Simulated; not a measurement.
# ZrC: stress in a strained cell

Aim: deform ZrC (equal xx and yy strain of +2 %) and compute stress, forces and field gradients with LAPW, PAW and all-electron datasets made for the crystal.

Program: an electronic-structure code. Level of theory: DFT PBE, scalar-relativistic. These are calculated values, not measurements.

## Step 1: Starting point

It takes space group Fm-3m (No. 225, cubic). The conventional cell has a = 4.700 Å, b = 4.700 Å, c = 4.700 Å, α = 90.00°, β = 90.00°, γ = 90.00°. Zr (site symmetry m-3m) has 6 C at 2.35 Å as nearest neighbours. Around C (site symmetry m-3m) lie 6 Zr at 2.35 Å.

As a file:

```
CELL_PARAMETERS angstrom
0.00000 2.35021 2.35021
2.35021 0.00000 2.35021
2.35021 2.35021 0.00000
ATOMIC_POSITIONS crystal
Zr 0.50000 0.50000 0.50000
C 0.00000 0.00000 0.00000
```

Atoms are numbered in the order of the input: Zr1, C2.

## Step 2: After the deformation

Space group Fm-3m before, I4/mmm after.

## Step 3: Full-potential LAPW

Contents of input.yaml:

```yaml
crystal:
  lattice:
    - [0.0, 2.3972142, 2.35021]
    - [2.3972142, 0.0, 2.35021]
    - [2.3972142, 2.3972142, 0.0]
  atoms:
    - { symbol: Zr, position: [0.5, 0.5, 0.5] }
    - { symbol: C, position: [0.0, 0.0, 0.0] }
kpoints:
  mp_grid: { grid: [15, 15, 15] }
  band_path:
    path:
      - [0.0, 0.0, 0.0]
      - [0.0, 0.5, 0.5]
      - [0.25, 0.75, 0.5]
      - [0.0, 0.5, 0.0]
      - [0.0, 0.0, 0.0]
      - [0.5, 0.5, 0.0]
      - [0.38005, 0.61995, 0.0]
      - [-0.38005, 0.38005, 0.0]
      - [0.0, 0.0, 0.0]
    npoints: 5
scf:
  occupations: { method: fermi_dirac, width: 0.05 }
hamiltonian:
  xc: pbe
  pseudopotentials: { kind: all_electron, lapw: { basis_error: 0.00025 } }
output:
  forces: true
  stress: true
  eigenvalues: true
```

Command:

```console
$ dft run input.yaml --threads 1 --pin off --max-ram 3072MiB --backend cpu --events-out ev --progress --plain --runs-dir out
```

The log of the run (excerpt; [...] marks lines left out):

```text
LAPW: plane waves up to 8.848 Å⁻¹, error target 2.5e-4 eV per atom; small_component_spin mean_spin; C in spheres of 1.053 Å, 6 of its electrons in bands, Dirac shells []; Zr in spheres of 1.297 Å, 30 of its electrons in bands, Dirac shells []
[...]
Pseudopotentials: kind: all_electron
Pseudopotential: Zr, LAPW, valence charge 30, Koelling and Harmon's equation, gaussian nucleus
Pseudopotential: C, LAPW, valence charge 6, Koelling and Harmon's equation, gaussian nucleus
Functional definition: PBE
[...]
Crystal: 2 atoms, lattice volume = 27.012 Å³
Basis set: ecut = 298.2973790055942 eV, 331 PW (Γ), exchange–correlation at level 2
Bands: 22, of which v1, the nominal top of the filled ones, is band 18 counted from 1 (17 counted from 0)
Symmetry: 16 space group operations
Space group: I4/mmm (ITA 139), of the structure as read, at distance tolerance 3.0e-5 Å
k-points: 288 of 3375
[...]
SCF iter   1: F=—  HF=-98967.548106 eV  |F-HF|=—  |Δ(HF+E_count)|=         —  Δρ=1.19e-1  dr2=5.75e0  ethr=1.60e-2  ⟨swp⟩=2.0  Hψ=41358  notcnv=0
[...]
the basis was enlarged: its passes take 359.3 KiB over the memory plan, 1 of 1 planned eigensolver slots
[...]
SCF iter  10: F=-98965.667666 eV  HF=-98965.667666 eV  |F-HF|=0.00e0  |Δ(HF+E_count)|=   3.88e-8  Δρ=3.08e-6  dr2=2.51e-9  ethr=4.99e-10  ⟨swp⟩=2.0  Hψ=19618  notcnv=0
[...]
NSCF: frozen V_eff on 41 k-points
SCF converged after 10 iterations
Free energy (F): -98965.667666 eV
[...]
E sigma→0 (E₀):  -98965.666356 eV
Entropy (-TS):   -0.002620 eV (-1.310 meV/atom)
Fermi energy:    15.791884 eV
[...]
--- Forces (eV/Å), atoms counted from 1 ---
  atom   1  Zr     0.00000000     0.00000000     0.00000000
  atom   2  C     -0.00000000     0.00000000     0.00000000
[...]
--- Stress (GPa, compression-positive) ---
       -8.946912       0.000000       0.000000
        0.000000      -8.946912       0.000000
        0.000000       0.000000      -2.831558
  P = ⅓ Tr σ = -6.9085 GPa (-69.085 kbar)
--- Band table (eV; the first three rows and the last of 288) ---
  k-point 0: bands = ["-382.3697", "-295.2536", "-295.2536", "-295.2444", "-248.9057", "-152.4214", "-152.4146", "-152.4146", "-152.4088", "-152.3998", "-32.4539", "-10.1962", "-10.1962", "-10.1794", "4.6313", "16.6920", "16.6920", "16.7834", "16.8163", "16.8163", "17.0007", "18.3874"]
[...]
```

Run time: 30 s. Hardware: 1 thread of Intel Xeon 6975P-C (Granite Rapids), shared host; peak memory 0.76 GiB.

Result: pressure -6.91 GPa; no gap.

## Step 4: PAW on the default files

Contents of input.yaml:

```yaml
crystal:
  lattice:
    - [0.0, 2.3972142, 2.35021]
    - [2.3972142, 0.0, 2.35021]
    - [2.3972142, 2.3972142, 0.0]
  atoms:
    - { symbol: Zr, position: [0.5, 0.5, 0.5] }
    - { symbol: C, position: [0.0, 0.0, 0.0] }
kpoints:
  mp_grid: { grid: [15, 15, 15] }
scf:
  occupations: { method: fermi_dirac, width: 0.05 }
hamiltonian:
  xc: pbe
  pseudopotentials: { kind: paw }
output:
  forces: true
  stress: true
  eigenvalues: true
  efg: { contact_densities: true }
```

Command:

```console
$ dft run input.yaml --threads 1 --pin off --max-ram 3072MiB --backend cpu --events-out ev --progress --plain --runs-dir out
```

The log of the run (excerpt; [...] marks lines left out):

```text
Zr: output.efg is read without spin–orbit coupling, which moves field gradients at and beside such atoms by some per cent and up to a factor of two; PAW files take it under magnetization.noncollinear and magnetization.spin_orbit
[...]
Pseudopotentials: kind: paw
Pseudopotential: Zr, paw, valence charge 12, recommended cutoff 420 eV (normal)
Pseudopotential: C, paw, valence charge 4, recommended cutoff 420 eV (normal)
[... 1 set-up line as earlier in the session ...]
[...]
Crystal: 2 atoms, lattice volume = 27.012 Å³
Basis set: ecut = 420 eV, 535 PW (Γ), exchange–correlation on 48×48×48 points (8 copies of the dense FFT grid, shifted against one another)
Bands: 12, of which v1, the nominal top of the filled ones, is band 8 counted from 1 (7 counted from 0)
[... 2 set-up lines as earlier in the session ...]
k-points: 288 of 3375
[...]
Fermi energy:    14.203868 eV
[...]
--- Forces (eV/Å), atoms counted from 1 ---
  atom   1  Zr     0.00000000     0.00000000     0.00000000
  atom   2  C     -0.00000000     0.00000000    -0.00000000
[...]
--- Stress (GPa, compression-positive) ---
       -9.007460       0.000000       0.000000
        0.000000      -9.007460       0.000000
        0.000000       0.000000      -2.893256
  P = ⅓ Tr σ = -6.9694 GPa (-69.694 kbar)
--- PAW observables at the nuclei: V_zz in 10²¹ V/m², potentials from the cell's mean, atoms counted from 1 ---
  atom   1  Zr V_zz =    -2.918754   η = 0.0000   by run symmetry: allowed
            electrostatic potential = -5928.895675 V   contact ρ = 490519.129679 e/Å³
  atom   2  C  V_zz =    -0.232978   η = 0.0000   by run symmetry: allowed
            electrostatic potential = -422.759383 V   contact ρ = 869.743116 e/Å³
--- Band table (eV; the first three rows and the last of 288) ---
  k-point 0: bands = ["-34.0432", "-11.7846", "-11.7846", "-11.7677", "3.0425", "15.1039", "15.1039", "15.1952", "15.2286", "15.2286", "15.4129", "16.8000"]
[...]
```

It took 3.5 s on 1 thread of Intel Xeon 6975P-C (Granite Rapids), shared host; peak memory 0.47 GiB.

In short: pressure -6.97 GPa; no gap; Vzz Zr1 -2.92 (η = 0.00), C2 -0.23 (η = 0.00) (10²¹ V/m²).

## Step 5: Datasets made for this crystal

Changes to input.yaml since step 4:

```diff
@@ -14,3 +14,3 @@
   xc: pbe
-  pseudopotentials: { kind: paw }
+  pseudopotentials: { kind: all_electron, datasets: crystal }
 output:
```

Command:

```console
$ dft run input.yaml --threads 1 --pin off --max-ram 3072MiB --backend cpu --events-out ev --progress --plain --runs-dir out
```

The log of the run (excerpt; [...] marks lines left out):

```text
[...]
Zr: output.efg is read without spin–orbit coupling, which moves field gradients at and beside such atoms by some per cent and up to a factor of two; PAW files take it under magnetization.noncollinear and magnetization.spin_orbit
[...]
[... 1 set-up line as earlier in the session ...]
Pseudopotential: Zr, paw, valence charge 12, recommended cutoff 280 eV (normal), Koelling and Harmon's equation, gaussian nucleus
Pseudopotential: C, paw, valence charge 4, recommended cutoff 280 eV (normal), Koelling and Harmon's equation, gaussian nucleus
[... 1 set-up line as earlier in the session ...]
[...]
Crystal: 2 atoms, lattice volume = 27.012 Å³
Basis set: ecut = 280 eV, 283 PW (Γ), exchange–correlation on 40×40×40 points (8 copies of the dense FFT grid, shifted against one another)
Bands: 12, of which v1, the nominal top of the filled ones, is band 8 counted from 1 (7 counted from 0)
[... 1 set-up line as earlier in the session ...]
[...]
--- Forces (eV/Å), atoms counted from 1 ---
  atom   1  Zr     0.00000000    -0.00000000    -0.00000000
  atom   2  C     -0.00000000     0.00000000    -0.00000000
[...]
--- Stress (GPa, compression-positive) ---
       -8.945580       0.000000       0.000000
        0.000000      -8.945580       0.000000
        0.000000       0.000000      -2.830195
  P = ⅓ Tr σ = -6.9071 GPa (-69.071 kbar)
--- PAW observables at the nuclei: V_zz in 10²¹ V/m², potentials from the cell's mean, atoms counted from 1 ---
  atom   1  Zr V_zz =    -2.918005   η = -0.0000   by run symmetry: allowed
            electrostatic potential = -5928.883694 V   contact ρ = 490585.956787 e/Å³
  atom   2  C  V_zz =    -0.232411   η = 0.0000   by run symmetry: allowed
            electrostatic potential = -422.808664 V   contact ρ = 869.890605 e/Å³
--- Band table (eV; the first three rows and the last of 288) ---
  k-point 0: bands = ["-32.4539", "-10.1961", "-10.1961", "-10.1793", "4.6313", "16.6920", "16.6920", "16.7834", "16.8163", "16.8163"]
[...]
```

Wall time 12 s (1 thread of Intel Xeon 6975P-C (Granite Rapids), shared host); peak memory 0.64 GiB.

This run gives: pressure -6.91 GPa; no gap; Vzz Zr1 -2.92 (η = 0.00), C2 -0.23 (η = 0.00) (10²¹ V/m²).

## Step 6: Stress and forces compared

Stress (GPa, compression positive):

```tsv
method	xx	yy	zz	yz	xz	xy
LAPW	-8.95	-8.95	-2.83	0.00	0.00	0.00
PAW	-9.01	-9.01	-2.89	0.00	0.00	0.00
crystal datasets	-8.95	-8.95	-2.83	0.00	0.00	0.00
```

| method | pressure (GPa) | Vzz Zr1 (10²¹ V/m²) | Vzz C2 (10²¹ V/m²) | SCF cycles, all passes |
| --- | --- | --- | --- | --- |
| LAPW | -6.91 | – | – | 10 |
| PAW | -6.97 | -2.92 | -0.23 | 6 |
| crystal datasets | -6.91 | -2.92 | -0.23 | 8 |

## Step 7: What came out

```
                                 quantity                                              value
                                 pressure  LAPW -6.91, PAW -6.97, crystal datasets -6.91 GPa
largest shear or deviatoric stress (LAPW)                                           4.08 GPa
```

**Reading.** The largest part of the stress beyond the pressure is 4.08 GPa in size, in the zz component; the atoms are carried along and not relaxed. No run of the undeformed cell stands beside it, so the pressure holds what the given cell had before the change. PAW: stress within 0.06 GPa of LAPW. Crystal datasets: stress within 0.01 GPa of LAPW.
